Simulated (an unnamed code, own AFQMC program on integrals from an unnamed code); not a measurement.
**The bromine atom (doublet): AFQMC on the coupled-cluster ladder, def2-TZVPP**

How near does AFQMC come to the top of the ladder for the bromine atom (doublet)?

Program: unnamed code, Gaussian basis, and an in-house AFQMC program on its integrals; all values are calculated. Level of theory: def2-TZVPP, frozen cores. These are calculated values, not measurements.

To be run: PBE (unrestricted); r2SCAN (unrestricted); PBE0 (unrestricted); B3LYP (unrestricted); wB97M-V (unrestricted); B2PLYP (unrestricted); CCSD(T) on UHF; CCSDT(Q) on UHF; CCSDTQ on UHF; Phaseless AFQMC, CISD trial on UHF; Phaseless AFQMC, single-determinant trial on UHF; Free-projection AFQMC, CISD trial on UHF.

### Step 1. The atom

A free atom, in its lowest state of this spin that the program finds. No spin-orbit coupling is included. The filled d shell of Br may be among the frozen orbitals whatever the setting's name suggests; the logs give the count.

1 atom, charge 0, spin multiplicity 2.

### Step 2. PBE (unrestricted)

The input, in.yaml:

```yaml
crystal:
  periodic: [false, false, false]
  atoms:
    - {symbol: Br, position_ang: [0.000000, 0.000000, 0.000000]}
basis:
  gaussian: {orbitals: def2-TZVPP}
magnetization: {spin_polarized: true, initial_magnetization: 1}
hamiltonian: {xc: {name: PBE}}
output: {orbitals: {seedname: orbitals}}
```

Launch:

```console
$ dft run in.yaml --threads 1 --pin off --events-out ev --progress --plain --max-ram 8192MiB --backend cpu
```

Output:

```text
Functional definition: PBE
  name "PBE"
  cite "Perdew, Burke & Ernzerhof, Phys. Rev. Lett. 77, 3865 (1996) doi:10.1103/PhysRevLett.77.3865"
  parent pbe
  parameter kappa = 0.804
  parameter beta = 0.06672455060314922
  exchange = pbe_x(kappa = kappa, mu = beta*pi^2/3)
  correlation = pbe_c(beta = beta)
376 factors; their error is unknown
mean field evaluation 1: about -70034.4015 eV, gradient 7.0e0 eV
mean field evaluation 2: about -70034.2542 eV, gradient 7.7e0 eV
mean field evaluation 4: about -70034.5062 eV, gradient 2.1e0 eV
mean field evaluation 8: about -70034.5086 eV, gradient 7.0e-2 eV
mean field evaluation 16: about -70034.5098 eV, gradient 1.6e-1 eV
mean field -70034.50857468 eV, -2573.7207190244 hartree, gradient 2.8e-5 eV, S^2 0.752159; 1 other end points of the search recorded, 0 dependent functions left out
reference -70034.50859607 eV, -2573.7207198106 hartree; 18, 17 occupied and 30, 31 virtual orbitals, 376 factors
Total energy: -70034.50859607 eV, -2573.7207198106 hartree
```

Wall time 0.88 s (1 thread of AMD EPYC 7R13 (Zen 3), shared host); peak memory 1.6 GiB.

From the report: ⟨S²⟩ of the determinant 0.752 (pure doublet: 0.75).

### Step 3. r2SCAN (unrestricted)

Changes to in.yaml since step 2:

```diff
@@ -7,3 +7,2 @@
 magnetization: {spin_polarized: true, initial_magnetization: 1}
-hamiltonian: {xc: {name: PBE}}
-output: {orbitals: {seedname: orbitals}}
+hamiltonian: {xc: {name: r2SCAN}}
```

The command is unchanged.

Output:

```text
Functional definition: r2SCAN
  name "r2SCAN"
  cite "Furness, Kaplan, Ning, Perdew & Sun, J. Phys. Chem. Lett. 11, 8208 (2020) doi:10.1021/acs.jpclett.0c02405"
  cite "Furness, Kaplan, Ning, Perdew & Sun, J. Phys. Chem. Lett. 11, 9248 (2020) doi:10.1021/acs.jpclett.0c03077"
  parent r2scan
  parameter k0 = 0.174
  parameter k1 = 0.065
  parameter a1 = 4.9479
  exchange = r2scan_x(k0 = k0, k1 = k1, a1 = a1)
  correlation = r2scan_c
376 factors; their error is unknown
mean field evaluation 1: about -70044.5281 eV, gradient 5.4e0 eV
mean field evaluation 2: about -70044.6450 eV, gradient 1.9e0 eV
mean field evaluation 4: about -70044.6519 eV, gradient 1.3e-1 eV
mean field evaluation 8: about -70044.6276 eV, gradient 2.5e-4 eV
mean field evaluation 16: about -70044.6295 eV, gradient 3.9e-4 eV
mean field -70044.62755114 eV, -2574.0925845506 hartree, gradient 4.8e-6 eV, S^2 0.754042; 1 other end points of the search recorded, 0 dependent functions left out
reference -70044.62755777 eV, -2574.0925847944 hartree; 18, 17 occupied and 30, 31 virtual orbitals, 376 factors
Total energy: -70044.62755777 eV, -2574.0925847944 hartree
```

Wall time 2 s (1 thread of AMD EPYC 7R13 (Zen 3), shared host); peak memory 1.6 GiB.

From the report: ⟨S²⟩ of the determinant 0.754 (pure doublet: 0.75).

### Step 4. PBE0 (unrestricted)

Changes to in.yaml since step 3:

```diff
@@ -7,2 +7,3 @@
 magnetization: {spin_polarized: true, initial_magnetization: 1}
-hamiltonian: {xc: {name: r2SCAN}}
+hamiltonian: {xc: {name: PBE0}}
+output: {orbitals: {seedname: orbitals}}
```

The command is unchanged.

Output:

```text
Functional definition: PBE0
  name "PBE0"
  cite "Adamo & Barone, J. Chem. Phys. 110, 6158 (1999) doi:10.1063/1.478522"
  cite "Perdew, Burke & Ernzerhof, Phys. Rev. Lett. 77, 3865 (1996) doi:10.1103/PhysRevLett.77.3865"
  parent pbe
  parameter a = 0.25
  parameter kappa = 0.804
  parameter beta = 0.06672455060314922
  exchange = (1 - a)*pbe_x(kappa = kappa, mu = beta*pi^2/3) + a*exact_x
  correlation = pbe_c(beta = beta)
322 factors; integrals over basis functions are off by at most 1.5e-4 eV
mean field evaluation 1: about -70036.8876 eV, gradient 5.0e0 eV
mean field evaluation 2: about -70036.9836 eV, gradient 1.7e0 eV
mean field evaluation 4: about -70036.9879 eV, gradient 5.4e-1 eV
mean field evaluation 8: about -70036.9895 eV, gradient 1.4e-3 eV
mean field -70036.98953733 eV, -2573.8118927202 hartree, gradient 1.7e-5 eV, S^2 0.753172; 0 other end points of the search recorded, 0 dependent functions left out
reference -70036.98955344 eV, -2573.8118933124 hartree; 18, 17 occupied and 30, 31 virtual orbitals, 322 factors
Total energy: -70036.98955344 eV, -2573.8118933124 hartree
```

It took 0.76 s on 1 thread of AMD EPYC 7R13 (Zen 3), shared host; peak memory 1.6 GiB.

From the report: ⟨S²⟩ of the determinant 0.753 (pure doublet: 0.75).

### Step 5. B3LYP (unrestricted)

Changes to in.yaml since step 4:

```diff
@@ -7,3 +7,2 @@
 magnetization: {spin_polarized: true, initial_magnetization: 1}
-hamiltonian: {xc: {name: PBE0}}
-output: {orbitals: {seedname: orbitals}}
+hamiltonian: {xc: {name: B3LYP}}
```

Launched as before.

Output:

```text
Functional definition: B3LYP
  name "B3LYP"
  cite "Stephens, Devlin, Chabalowski & Frisch, J. Phys. Chem. 98, 11623 (1994) doi:10.1021/j100096a001"
  cite "Becke, Phys. Rev. A 38, 3098 (1988) doi:10.1103/PhysRevA.38.3098"
  cite "Lee, Yang & Parr, Phys. Rev. B 37, 785 (1988) doi:10.1103/PhysRevB.37.785"
  cite "Vosko, Wilk & Nusair, Can. J. Phys. 58, 1200 (1980) doi:10.1139/p80-159"
  parameter a0 = 0.2
  parameter ax = 0.72
  parameter ac = 0.81
  exchange = (1 - a0 - ax)*slater_x + ax*b88_x + a0*exact_x
  correlation = (1 - ac)*vwn_rpa_c + ac*lyp_c
322 factors; integrals over basis functions are off by at most 1.5e-4 eV
mean field evaluation 1: about -70045.8452 eV, gradient 5.5e0 eV
mean field evaluation 2: about -70045.9369 eV, gradient 2.2e0 eV
mean field evaluation 4: about -70045.9428 eV, gradient 4.7e-1 eV
mean field evaluation 8: about -70045.9437 eV, gradient 9.1e-4 eV
mean field -70045.94370800 eV, -2574.1409524232 hartree, gradient 7.9e-5 eV, S^2 0.752267; 0 other end points of the search recorded, 0 dependent functions left out
reference -70045.94385808 eV, -2574.1409579384 hartree; 18, 17 occupied and 30, 31 virtual orbitals, 322 factors
Total energy: -70045.94385808 eV, -2574.1409579384 hartree
```

Wall time 0.76 s (1 thread of AMD EPYC 7R13 (Zen 3), shared host); peak memory 1.6 GiB.

From the report: ⟨S²⟩ of the determinant 0.752 (pure doublet: 0.75).

### Step 6. wB97M-V (unrestricted)

Changes to in.yaml since step 5:

```diff
@@ -7,2 +7,3 @@
 magnetization: {spin_polarized: true, initial_magnetization: 1}
-hamiltonian: {xc: {name: B3LYP}}
+hamiltonian: {xc: {name: wB97M-V}}
+output: {orbitals: {seedname: orbitals}}
```

The command is unchanged.

Output:

```text
Functional definition: wB97M-V
  name "wB97M-V"
  cite "Mardirossian & Head-Gordon, J. Chem. Phys. 144, 214110 (2016) doi:10.1063/1.4952647"
  cite "Becke, J. Chem. Phys. 107, 8554 (1997) doi:10.1063/1.475007"
  cite "Vydrov & Van Voorhis, J. Chem. Phys. 133, 244103 (2010) doi:10.1063/1.3521275"
  # Of w^i u^j: cxij and so on, Table III.
  parameter omega = 0.3/bohr
  parameter cx = 0.15
  parameter cx01 = 1.007
  parameter cx10 = 0.259
  parameter css00 = 0.443
  parameter css04 = -1.437
  parameter css10 = -4.535
  parameter css20 = -3.390
  parameter css43 = 4.278
  parameter cos00 = 1.000
  parameter cos10 = 1.358
  parameter cos20 = 2.924
  parameter cos21 = -8.812
  parameter cos60 = -1.390
  parameter cos61 = 9.142
  parameter b = 6.0
  parameter c = 0.01
  gx(w, u) = 1 - cx + cx01*u + cx10*w
  gss(w, u) = css00 + css04*u^4 + css10*w + css20*w^2 + css43*w^4*u^3
  gos(w, u) = cos00 + cos10*w + (cos20 + cos21*u)*w^2 + (cos60 + cos61*u)*w^6
  exchange = spin_sum(e_x_unif_sr(omega)*gx(b97_w, b97_u_x)) + cx*exact_x_sr(omega) + exact_x_lr(omega)
  correlation = spin_sum(e_c_pw_mod_same_spin*gss(b97_w, b97_u_same))
      + integral(e_c_pw_mod_opposite_spin*gos(b97_w_opposite, b97_u_opposite)) + vv10(b, c)
322 factors; integrals over basis functions are off by at most 1.5e-4 eV
51 factors; integrals over basis functions are off by at most 1.1e-4 eV
mean field evaluation 1: about -70041.1543 eV, gradient 4.6e0 eV
mean field evaluation 2: about -70041.2271 eV, gradient 1.8e0 eV
mean field evaluation 4: about -70041.2327 eV, gradient 7.8e-2 eV
mean field evaluation 8: about -70041.2327 eV, gradient 1.7e-3 eV
mean field -70041.23266611 eV, -2573.9678248268 hartree, gradient 2.2e-5 eV, S^2 0.752177; 0 other end points of the search recorded, 0 dependent functions left out
reference -70041.23268944 eV, -2573.9678256841 hartree; 18, 17 occupied and 30, 31 virtual orbitals, 322 factors
Total energy: -70041.23268944 eV, -2573.9678256841 hartree
```

Wall time 2.5 s (1 thread of AMD EPYC 7R13 (Zen 3), shared host); peak memory 1.6 GiB.

From the report: ⟨S²⟩ of the determinant 0.752 (pure doublet: 0.75).

### Step 7. B2PLYP (unrestricted)

Changes to in.yaml since step 6:

```diff
@@ -7,3 +7,3 @@
 magnetization: {spin_polarized: true, initial_magnetization: 1}
-hamiltonian: {xc: {name: wB97M-V}}
-output: {orbitals: {seedname: orbitals}}
+hamiltonian: {xc: {name: B2PLYP}}
+correlation: {electrons: outside_noble_gas}
```

Same command.

Output:

```text
Functional definition: B2PLYP
  name "B2PLYP"
  cite "Grimme, J. Chem. Phys. 124, 034108 (2006) doi:10.1063/1.2148954"
  cite "Becke, Phys. Rev. A 38, 3098 (1988) doi:10.1103/PhysRevA.38.3098"
  cite "Lee, Yang & Parr, Phys. Rev. B 37, 785 (1988) doi:10.1103/PhysRevB.37.785"
  parameter a = 0.53
  parameter c = 0.27
  exchange = (1 - a)*b88_x + a*exact_x
  correlation = (1 - c)*lyp_c + c*(mp2_os + mp2_ss)
322 factors; integrals over basis functions are off by at most 1.5e-4 eV
mean field evaluation 1: about -70032.5032 eV, gradient 4.4e0 eV
mean field evaluation 2: about -70032.5034 eV, gradient 4.4e0 eV
mean field evaluation 4: about -70032.6064 eV, gradient 6.5e-1 eV
mean field evaluation 8: about -70032.6085 eV, gradient 2.2e-3 eV
mean field evaluation 16: about -70032.6085 eV, gradient 4.3e-7 eV
mean field -70032.60850516 eV, -2573.6508927577 hartree, gradient 4.3e-7 eV, S^2 0.754212; 0 other end points of the search recorded, 0 dependent functions left out
14 core orbitals not correlated: weight in the atoms' cores, before any rotation towards them, 1.000 or more for the frozen orbitals, at most 0.000 for the correlated occupied ones
reference -70032.60860088 eV, -2573.6508962752 hartree; 4, 3 occupied and 30, 31 virtual orbitals, 322 factors
second order -4.40628745 eV of doubles, -0.00000000 eV of singles
Total energy: -70033.79829849 eV, -2573.6946168561 hartree
```

Wall time 0.88 s (1 thread of AMD EPYC 7R13 (Zen 3), shared host); peak memory 1.6 GiB.

From the report: ⟨S²⟩ of the determinant 0.754 (pure doublet: 0.75).

### Step 8. CCSD(T) on UHF

The input, in.yaml:

```yaml
crystal:
  periodic: [false, false, false]
  atoms:
    - {symbol: Br, position_ang: [0.000000, 0.000000, 0.000000]}
basis:
  gaussian: {orbitals: def2-TZVPP}
magnetization: {spin_polarized: true, initial_magnetization: 1}
correlation: {method: ccsd_t, electrons: outside_noble_gas, hamiltonian_folder: ham}
```

Launch:

```console
$ dft run in.yaml --threads 1 --pin off --events-out ev --progress --plain --max-ram 24576MiB --backend cuda --devices 0, --max-vram 18GiB
```

Output:

```text
Functional definition: HF
  name "HF"
  cite "Fock, Z. Phys. 61, 126 (1930) doi:10.1007/BF01340294"
  parent pbe
  exchange = exact_x
  correlation = 0
322 factors; integrals over basis functions are off by at most 1.5e-4 eV
mean field evaluation 1: about -69998.3244 eV, gradient 5.1e0 eV
mean field evaluation 2: about -69998.3248 eV, gradient 5.1e0 eV
mean field evaluation 4: about -69998.5141 eV, gradient 5.6e-1 eV
mean field evaluation 8: about -69998.5183 eV, gradient 4.0e-3 eV
mean field evaluation 16: about -69998.5159 eV, gradient 6.3e-1 eV
mean field evaluation 32: about -69998.5183 eV, gradient 1.0e-2 eV
mean field evaluation 64: about -69998.5183 eV, gradient 8.5e-4 eV
mean field -69998.51830854 eV, -2572.3981011392 hartree, gradient 3.4e-6 eV, S^2 0.758689; 4 other end points of the search recorded, 0 dependent functions left out
14 core orbitals not correlated: weight in the atoms' cores, before any rotation towards them, 1.000 or more for the frozen orbitals, at most 0.000 for the correlated occupied ones
reference -69998.51830854 eV, -2572.3981011392 hartree; 4, 3 occupied and 30, 31 virtual orbitals, 322 factors
second order -3.64831431 eV of doubles, -0.00000000 eV of singles
cycle   1  -4.06509854 eV  change   -4.2e-1 eV  update   3.7e-2
cycle   2  -4.17775606 eV  change   -1.1e-1 eV  update   1.1e-2
cycle   3  -4.18231808 eV  change   -4.6e-3 eV  update   2.4e-3
cycle   4  -4.18201970 eV  change    3.0e-4 eV  update   3.9e-4
cycle   5  -4.18195130 eV  change    6.8e-5 eV  update   9.7e-5
cycle   6  -4.18198737 eV  change   -3.6e-5 eV  update   2.7e-5
cycle   7  -4.18198350 eV  change    3.9e-6 eV  update   7.1e-6
perturbative correction -0.12429086 eV, -0.0045676048 hartree
Total energy: -70002.82458291 eV, -2572.5563538032 hartree
```

Wall time 8.5 s (1 × NVIDIA H100 80GB HBM3 with 1 thread of AMD EPYC 7R13 (Zen 3), shared host); peak host memory 1.6 GiB.

From the report: ⟨S²⟩ of the determinant 0.759 (pure doublet: 0.75); correlation -4.3063 eV; T1 0.006; largest double amplitude 0.05.

This run also writes the integrals to the folder ham.

### Step 9. CCSDT(Q) on UHF

The input, in.yaml:

```yaml
crystal:
  periodic: [false, false, false]
  atoms:
    - {symbol: Br, position_ang: [0.000000, 0.000000, 0.000000]}
basis:
  gaussian: {orbitals: def2-TZVPP}
magnetization: {spin_polarized: true, initial_magnetization: 1}
correlation: {method: ccsdt_q, electrons: outside_noble_gas}
```

Launched as before.

Output:

```text
Functional definition: HF
  name "HF"
  cite "Fock, Z. Phys. 61, 126 (1930) doi:10.1007/BF01340294"
  parent pbe
  exchange = exact_x
  correlation = 0
445 factors; integrals over basis functions are off by at most 3.7e-8 eV
mean field evaluation 1: about -69998.3242 eV, gradient 5.1e0 eV
mean field evaluation 2: about -69998.3248 eV, gradient 5.1e0 eV
mean field evaluation 4: about -69998.5142 eV, gradient 5.6e-1 eV
mean field evaluation 8: about -69998.5183 eV, gradient 4.2e-3 eV
mean field evaluation 16: about -69998.5159 eV, gradient 6.3e-1 eV
mean field evaluation 32: about -69998.5183 eV, gradient 3.3e-3 eV
mean field evaluation 64: about -69998.5183 eV, gradient 4.2e-3 eV
mean field -69998.51830937 eV, -2572.3981011696 hartree, gradient 2.4e-6 eV, S^2 0.758689; 4 other end points of the search recorded, 0 dependent functions left out
14 core orbitals not correlated: weight in the atoms' cores, before any rotation towards them, 1.000 or more for the frozen orbitals, at most 0.000 for the correlated occupied ones
reference -69998.51830937 eV, -2572.3981011696 hartree; 4, 3 occupied and 30, 31 virtual orbitals, 445 factors
second order -3.64832546 eV of doubles, -0.00000000 eV of singles
cycle   1  -4.06510628 eV  change   -4.2e-1 eV  update   4.6e-2
cycle   2  -4.32677461 eV  change   -2.6e-1 eV  update   1.7e-2
cycle   3  -4.32211685 eV  change    4.7e-3 eV  update   3.8e-3
cycle   4  -4.32173762 eV  change    3.8e-4 eV  update   1.6e-3
cycle   5  -4.32114606 eV  change    5.9e-4 eV  update   3.6e-4
cycle   6  -4.32106944 eV  change    7.7e-5 eV  update   1.5e-4
cycle   7  -4.32126367 eV  change   -1.9e-4 eV  update   4.9e-5
cycle   8  -4.32124683 eV  change    1.7e-5 eV  update   1.2e-5
cycle   9  -4.32122688 eV  change    2.0e-5 eV  update   3.2e-6
cycle  10  -4.32123169 eV  change   -4.8e-6 eV  update   7.5e-7
cycle  11  -4.32123200 eV  change   -3.1e-7 eV  update   2.2e-7
perturbative correction -0.00303823 eV, -0.0001116530 hartree
Total energy: -70002.84257961 eV, -2572.5570151698 hartree
```

It took 9 s on 1 × NVIDIA H100 80GB HBM3 with 1 thread of AMD EPYC 7R13 (Zen 3), shared host; peak host memory 1.6 GiB.

From the report: ⟨S²⟩ of the determinant 0.759 (pure doublet: 0.75); correlation -4.3243 eV; T1 0.006; largest double amplitude 0.05.

### Step 10. CCSDTQ on UHF

Changes to in.yaml since step 9:

```diff
@@ -7,2 +7,2 @@
 magnetization: {spin_polarized: true, initial_magnetization: 1}
-correlation: {method: ccsdt_q, electrons: outside_noble_gas}
+correlation: {method: ccsdtq, electrons: outside_noble_gas}
```

Launched as before.

Output:

```text
Functional definition: HF
  name "HF"
  cite "Fock, Z. Phys. 61, 126 (1930) doi:10.1007/BF01340294"
  parent pbe
  exchange = exact_x
  correlation = 0
445 factors; integrals over basis functions are off by at most 3.7e-8 eV
mean field evaluation 1: about -69998.3242 eV, gradient 5.1e0 eV
mean field evaluation 2: about -69998.3248 eV, gradient 5.1e0 eV
mean field evaluation 4: about -69998.5142 eV, gradient 5.6e-1 eV
mean field evaluation 8: about -69998.5183 eV, gradient 4.2e-3 eV
mean field evaluation 16: about -69998.5159 eV, gradient 6.3e-1 eV
mean field evaluation 32: about -69998.5183 eV, gradient 3.3e-3 eV
mean field evaluation 64: about -69998.5183 eV, gradient 4.2e-3 eV
mean field -69998.51830937 eV, -2572.3981011696 hartree, gradient 2.4e-6 eV, S^2 0.758689; 4 other end points of the search recorded, 0 dependent functions left out
14 core orbitals not correlated: weight in the atoms' cores, before any rotation towards them, 1.000 or more for the frozen orbitals, at most 0.000 for the correlated occupied ones
reference -69998.51830937 eV, -2572.3981011696 hartree; 4, 3 occupied and 30, 31 virtual orbitals, 445 factors
second order -3.64832546 eV of doubles, -0.00000000 eV of singles
cycle   1  -4.06510628 eV  change   -4.2e-1 eV  update   4.6e-2
cycle   2  -4.33512363 eV  change   -2.7e-1 eV  update   1.8e-2
cycle   3  -4.32259804 eV  change    1.3e-2 eV  update   4.5e-3
cycle   4  -4.32511903 eV  change   -2.5e-3 eV  update   1.8e-3
cycle   5  -4.32474801 eV  change    3.7e-4 eV  update   4.4e-4
cycle   6  -4.32424163 eV  change    5.1e-4 eV  update   1.9e-4
cycle   7  -4.32444977 eV  change   -2.1e-4 eV  update   6.1e-5
cycle   8  -4.32451448 eV  change   -6.5e-5 eV  update   1.7e-5
cycle   9  -4.32449168 eV  change    2.3e-5 eV  update   5.6e-6
cycle  10  -4.32448743 eV  change    4.2e-6 eV  update   1.8e-6
cycle  11  -4.32448653 eV  change    9.0e-7 eV  update   5.2e-7
cycle  12  -4.32448677 eV  change   -2.4e-7 eV  update   1.3e-7
Total energy: -70002.84279614 eV, -2572.5570231272 hartree
```

Wall time 12 s (1 × NVIDIA H100 80GB HBM3 with 1 thread of AMD EPYC 7R13 (Zen 3), shared host); peak host memory 1.6 GiB.

From the report: ⟨S²⟩ of the determinant 0.759 (pure doublet: 0.75); correlation -4.3245 eV; T1 0.006; largest double amplitude 0.05.

(Part 1 of 2 ends here.)
